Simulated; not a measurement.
**ClGeH9Si3: one molecule under many settings**

Aim: run ClGeH9Si3 under a spread of inputs, and see what each costs and gives.

Method: the settings change from run to run; program: unnamed code, Gaussian basis.

## Step 1: The geometry

The structure was relaxed beforehand with PBE0-D4 in a triple-zeta def2 set.

SMILES `[SiH3][Ge]([SiH3])([SiH3])[Cl]`, 14 atoms, charge 0, spin multiplicity 1.

Atoms are counted from 1 here; the program's logs count them from 0.

Bond lengths: Si1–Ge2 2.384 Å, Si1–H6 1.488 Å, Si1–H7 1.485 Å, Si1–H8 1.485 Å, Ge2–Si3 2.384 Å, Ge2–Si4 2.384 Å, Ge2–Cl5 2.193 Å, Si3–H9 1.488 Å, Si3–H10 1.485 Å, Si3–H11 1.485 Å, Si4–H12 1.488 Å, Si4–H13 1.485 Å, Si4–H14 1.485 Å. Angles: Ge2–Si1–H6 108.9°, Ge2–Si1–H7 109.6°, Ge2–Si1–H8 109.6°, H6–Si1–H7 109.5°, H6–Si1–H8 109.5°, H7–Si1–H8 109.9°, Si1–Ge2–Si3 113.5°, Si1–Ge2–Si4 113.5°, Si1–Ge2–Cl5 105.0°, Si3–Ge2–Si4 113.5°, Si3–Ge2–Cl5 105.0°, Si4–Ge2–Cl5 105.1°, Ge2–Si3–H9 108.9°, Ge2–Si3–H10 109.6°, Ge2–Si3–H11 109.6°, H9–Si3–H10 109.5°, H9–Si3–H11 109.5°, H10–Si3–H11 109.9° and more.

## Step 2: B97/x2c-TZVPPall

Set apart from the defaults: a point charge of 1.00 e beside it.

in.yaml

```yaml
crystal:
  periodic: [false, false, false]
  atoms:
    - {symbol: Si, position_ang: [-1.681784, 1.543977, -0.331885]}
    - {symbol: Ge, position_ang: [0.208785, 0.092622, -0.396746]}
    - {symbol: Si, position_ang: [1.831385, 0.568429, 1.284236]}
    - {symbol: Si, position_ang: [-0.368949, -2.216487, -0.534903]}
    - {symbol: Cl, position_ang: [1.208033, 0.544144, -2.295369]}
    - {symbol: H, position_ang: [-2.427959, 1.306331, 0.933268]}
    - {symbol: H, position_ang: [-1.225879, 2.956541, -0.379488]}
    - {symbol: H, position_ang: [-2.567270, 1.258891, -1.489508]}
    - {symbol: H, position_ang: [1.237365, 0.289838, 2.619663]}
    - {symbol: H, position_ang: [2.223503, 1.998660, 1.205876]}
    - {symbol: H, position_ang: [3.023143, -0.294561, 1.083186]}
    - {symbol: H, position_ang: [-1.056587, -2.616643, 0.722439]}
    - {symbol: H, position_ang: [0.863211, -3.027911, -0.704635]}
    - {symbol: H, position_ang: [-1.280096, -2.433130, -1.687435]}
basis:
  gaussian: {orbitals: x2c-TZVPPall, point_charges: [{charge: 1.00, position_ang: [5.753, -0.833, 0.698]}]}
hamiltonian: {xc: {name: B97}}
output: {forces: true}
```

The run is started by

```console
dft run in.yaml --threads 4 --pin off --events-out ev --progress --plain --max-ram 11315MiB
```

Standard output, shortened:

```text
Functional definition: B97
  name "B97"
  cite "Becke, J. Chem. Phys. 107, 8554 (1997) doi:10.1063/1.475007"
[...]
      + integral(e_c_pw_opposite_spin*poly(b97_u_opposite, cos0, cos1, cos2))
2151 factors; their error is unknown
[...]
mean field -93497.17563729 eV, -3435.9578300084 hartree, gradient 7.0e-5 eV, S^2 0.000000; 0 other end points of the search recorded, 0 dependent functions left out
[...]
reference -93497.17567510 eV, -3435.9578313980 hartree; 50, 50 occupied and 292, 292 virtual orbitals, 2151 factors
Total energy: -93497.17567510 eV, -3435.9578313980 hartree
Relativity: scalar
Atom 0 at    -1.681784     1.543977    -0.331885 Å, force    -0.336615     0.334144     0.073815 eV/Å
Atom 1 at     0.208785     0.092622    -0.396746 Å, force    -0.223689    -0.138220     0.016232 eV/Å
Atom 2 at     1.831385     0.568429     1.284236 Å, force    -0.639257     0.385313     0.092281 eV/Å
Atom 3 at    -0.368949    -2.216487    -0.534903 Å, force    -0.158055    -0.301178    -0.002971 eV/Å
Atom 4 at     1.208033     0.544144    -2.295369 Å, force     0.270427     0.055410    -0.224961 eV/Å
Atom 5 at    -2.427959     1.306331     0.933268 Å, force     0.079895    -0.031437    -0.038664 eV/Å
Atom 6 at    -1.225879     2.956541    -0.379488 Å, force     0.029877    -0.070426     0.002613 eV/Å
Atom 7 at    -2.567270     1.258891    -1.489508 Å, force     0.115261    -0.058537     0.031530 eV/Å
Atom 8 at     1.237365     0.289838     2.619663 Å, force     0.225097    -0.065767    -0.016942 eV/Å
Atom 9 at     2.223503     1.998660     1.205876 Å, force     0.199655    -0.097871     0.033406 eV/Å
Atom 10 at     3.023143    -0.294561     1.083186 Å, force     0.556654    -0.171151     0.008555 eV/Å
Atom 11 at    -1.056587    -2.616643     0.722439 Å, force     0.062652     0.033555    -0.029877 eV/Å
Atom 12 at     0.863211    -3.027911    -0.704635 Å, force     0.015829     0.009528     0.009606 eV/Å
Atom 13 at    -1.280096    -2.433130    -1.687435 Å, force     0.075474     0.052517     0.040250 eV/Å
Dipole moment:    -0.868840     0.037547     0.246532 e Å
```

Wall time 22 s (4 threads of Arm Neoverse V2, shared host); peak memory 1.8 GiB.

Largest force 0.752 eV/Å, dipole 4.34 D.

## Step 3: revPBE0/cc-pVTZ

This run has D3(BJ) with three-body dispersion.

in.yaml: that of step 2 with these lines changed.

```diff
@@ -18,4 +18,3 @@
 basis:
-  gaussian: {orbitals: x2c-TZVPPall, point_charges: [{charge: 1.00, position_ang: [5.753, -0.833, 0.698]}]}
-hamiltonian: {xc: {name: B97}}
-output: {forces: true}
+  gaussian: {orbitals: cc-pVTZ}
+hamiltonian: {xc: {name: revPBE0}, dispersion: d3bjatm}
```

Same command.

Standard output, shortened:

```text
Functional definition: revPBE0
  name "revPBE0"
  cite "Zhang & Yang, Phys. Rev. Lett. 80, 890 (1998) doi:10.1103/PhysRevLett.80.890"
  cite "Adamo & Barone, J. Chem. Phys. 110, 6158 (1999) doi:10.1063/1.478522"
  cite "Perdew, Burke & Ernzerhof, Phys. Rev. Lett. 77, 3865 (1996) doi:10.1103/PhysRevLett.77.3865"
[...]
2105 factors; their error is unknown
[...]
mean field -92814.22487796 eV, -3410.8598525240 hartree, gradient 3.6e-5 eV, S^2 0.000000; 0 other end points of the search recorded, 0 dependent functions left out
reference -92814.22493437 eV, -3410.8598545969 hartree; 50, 50 occupied and 255, 255 virtual orbitals, 2105 factors
Total energy: -92815.08415992 eV, -3410.8914305534 hartree
```

Wall time 7.5 s (4 threads of Arm Neoverse V2, shared host); peak memory 1 GiB.

## Step 4: PBE0/def2-TZVP

in.yaml: that of step 3 with these lines changed.

```diff
@@ -18,3 +18,4 @@
 basis:
-  gaussian: {orbitals: cc-pVTZ}
-hamiltonian: {xc: {name: revPBE0}, dispersion: d3bjatm}
+  gaussian: {orbitals: def2-TZVP}
+hamiltonian: {xc: {name: PBE0}}
+output: {forces: true}
```

The command is unchanged.

Standard output, shortened:

```text
Functional definition: PBE0
  name "PBE0"
  cite "Adamo & Barone, J. Chem. Phys. 110, 6158 (1999) doi:10.1063/1.478522"
  cite "Perdew, Burke & Ernzerhof, Phys. Rev. Lett. 77, 3865 (1996) doi:10.1103/PhysRevLett.77.3865"
  parent pbe
[...]
1869 factors; their error is unknown
[...]
mean field -92801.64607908 eV, -3410.3975901912 hartree, gradient 8.0e-5 eV, S^2 0.000000; 0 other end points of the search recorded, 0 dependent functions left out
[...]
reference -92801.64612595 eV, -3410.3975919136 hartree; 50, 50 occupied and 200, 200 virtual orbitals, 1869 factors
Total energy: -92801.64612595 eV, -3410.3975919136 hartree
Atom 0 at    -1.681784     1.543977    -0.331885 Å, force    -0.023291     0.019135    -0.001014 eV/Å
Atom 1 at     0.208785     0.092622    -0.396746 Å, force    -0.000283     0.000142     0.000996 eV/Å
[...]
Atom 4 at     1.208033     0.544144    -2.295369 Å, force     0.016800     0.007476    -0.032559 eV/Å
Atom 5 at    -2.427959     1.306331     0.933268 Å, force    -0.005624     0.004992    -0.000818 eV/Å
Atom 6 at    -1.225879     2.956541    -0.379488 Å, force    -0.006546     0.003791     0.000633 eV/Å
Atom 7 at    -2.567270     1.258891    -1.489508 Å, force    -0.005752     0.004685     0.001232 eV/Å
Atom 8 at     1.237365     0.289838     2.619663 Å, force     0.005719     0.001704     0.004563 eV/Å
Atom 9 at     2.223503     1.998660     1.205876 Å, force     0.004631     0.000651     0.005744 eV/Å
Atom 10 at     3.023143    -0.294561     1.083186 Å, force     0.004314     0.001888     0.005881 eV/Å
Atom 11 at    -1.056587    -2.616643     0.722439 Å, force    -0.001359    -0.007242    -0.001501 eV/Å
Atom 12 at     0.863211    -3.027911    -0.704635 Å, force    -0.002652    -0.007008     0.000035 eV/Å
Atom 13 at    -1.280096    -2.433130    -1.687435 Å, force    -0.001492    -0.007126     0.000433 eV/Å
Dipole moment:    -0.196950    -0.088947     0.374005 e Å
```

Run time: 8.5 s. Hardware: 4 threads of Arm Neoverse V2, shared host; peak memory 1.1 GiB.

Largest force 0.037 eV/Å, dipole 2.07 D.

## Step 5: PBE0/def2-TZVP

This run has high accuracy.

in.yaml: that of step 4 with these lines changed.

```diff
@@ -20,2 +20,3 @@
 hamiltonian: {xc: {name: PBE0}}
+accuracy: high
 output: {forces: true}
```

Launched as before.

Standard output, shortened:

```text
Functional definition: PBE0
  name "PBE0"
  cite "Adamo & Barone, J. Chem. Phys. 110, 6158 (1999) doi:10.1063/1.478522"
  cite "Perdew, Burke & Ernzerhof, Phys. Rev. Lett. 77, 3865 (1996) doi:10.1103/PhysRevLett.77.3865"
  parent pbe
[...]
4526 factors; integrals over basis functions are off by at most 1.5e-8 eV
[...]
mean field -92801.64776450 eV, -3410.3976521292 hartree, gradient 3.2e-8 eV, S^2 0.000000; 0 other end points of the search recorded, 0 dependent functions left out
[...]
reference -92801.64776875 eV, -3410.3976522856 hartree; 50, 50 occupied and 200, 200 virtual orbitals, 4526 factors
Total energy: -92801.64776875 eV, -3410.3976522856 hartree
Atom 0 at    -1.681784     1.543977    -0.331885 Å, force    -0.022981     0.018897    -0.001027 eV/Å
Atom 1 at     0.208785     0.092622    -0.396746 Å, force     0.000010     0.000171     0.000613 eV/Å
[...]
Atom 4 at     1.208033     0.544144    -2.295369 Å, force     0.016635     0.007493    -0.032393 eV/Å
Atom 5 at    -2.427959     1.306331     0.933268 Å, force    -0.005660     0.005055    -0.000871 eV/Å
Atom 6 at    -1.225879     2.956541    -0.379488 Å, force    -0.006634     0.003785     0.000688 eV/Å
Atom 7 at    -2.567270     1.258891    -1.489508 Å, force    -0.005810     0.004718     0.001313 eV/Å
Atom 8 at     1.237365     0.289838     2.619663 Å, force     0.005719     0.001722     0.004533 eV/Å
Atom 9 at     2.223503     1.998660     1.205876 Å, force     0.004642     0.000604     0.005769 eV/Å
Atom 10 at     3.023143    -0.294561     1.083186 Å, force     0.004300     0.001901     0.005885 eV/Å
Atom 11 at    -1.056587    -2.616643     0.722439 Å, force    -0.001358    -0.007222    -0.001531 eV/Å
Atom 12 at     0.863211    -3.027911    -0.704635 Å, force    -0.002669    -0.007000     0.000037 eV/Å
Atom 13 at    -1.280096    -2.433130    -1.687435 Å, force    -0.001464    -0.007152     0.000473 eV/Å
Dipole moment:    -0.196950    -0.088949     0.374009 e Å
```

It took 31 s on 4 threads of Arm Neoverse V2, shared host; peak memory 2 GiB.

Largest force 0.037 eV/Å, dipole 2.07 D.

## Step 6: PBE-QIDH/def2-TZVPD

in.yaml: that of step 5 with these lines changed.

```diff
@@ -18,5 +18,4 @@
 basis:
-  gaussian: {orbitals: def2-TZVP}
-hamiltonian: {xc: {name: PBE0}}
-accuracy: high
+  gaussian: {orbitals: def2-TZVPD}
+hamiltonian: {xc: {name: PBE-QIDH}}
 output: {forces: true}
```

The command is unchanged.

Standard output, shortened:

```text
Functional definition: PBE-QIDH
  name "PBE-QIDH"
  cite "Brémond, Sancho-García, Pérez-Jiménez & Adamo, J. Chem. Phys. 141, 031101 (2014) doi:10.1063/1.4890314"
  cite "Perdew, Burke & Ernzerhof, Phys. Rev. Lett. 77, 3865 (1996) doi:10.1103/PhysRevLett.77.3865"
[...]
2094 factors; integrals over basis functions are off by at most 1.0e-3 eV
[...]
mean field -92775.03923594 eV, -3409.4198067407 hartree, gradient 5.0e-6 eV, S^2 0.000000; 0 other end points of the search recorded, 0 dependent functions left out
29 core orbitals not correlated: weight in the atoms' cores, before any rotation towards them, 1.000 or more for the frozen orbitals, at most 0.000 for the correlated occupied ones
reference -92775.03925913 eV, -3409.4198075928 hartree; 21, 21 occupied and 260, 260 virtual orbitals, 2094 factors
second order -24.95567857 eV of doubles, -0.00000000 eV of singles
[...]
Atom 4 at     1.208033     0.544144    -2.295369 Å, force    -0.081765    -0.037007     0.154630 eV/Å
Atom 5 at    -2.427959     1.306331     0.933268 Å, force     0.067878     0.018731    -0.110651 eV/Å
Atom 6 at    -1.225879     2.956541    -0.379488 Å, force    -0.038233    -0.126425     0.004497 eV/Å
Atom 7 at    -2.567270     1.258891    -1.489508 Å, force     0.080193     0.023335     0.102435 eV/Å
Atom 8 at     1.237365     0.289838     2.619663 Å, force     0.049430     0.023573    -0.118994 eV/Å
Atom 9 at     2.223503     1.998660     1.205876 Å, force    -0.036866    -0.126836     0.005164 eV/Å
Atom 10 at     3.023143    -0.294561     1.083186 Å, force    -0.107291     0.075453     0.016042 eV/Å
Atom 11 at    -1.056587    -2.616643     0.722439 Å, force     0.060877     0.038346    -0.109674 eV/Å
Atom 12 at     0.863211    -3.027911    -0.704635 Å, force    -0.108096     0.074331     0.015469 eV/Å
Atom 13 at    -1.280096    -2.433130    -1.687435 Å, force     0.080971     0.022046     0.102049 eV/Å
Dipole moment:    -0.206803    -0.093398     0.392726 e Å
```

It took 45 s on 4 threads of Arm Neoverse V2, shared host; peak memory 1.5 GiB.

Largest force 0.179 eV/Å, dipole 2.18 D.

[end of part 1 of 2]
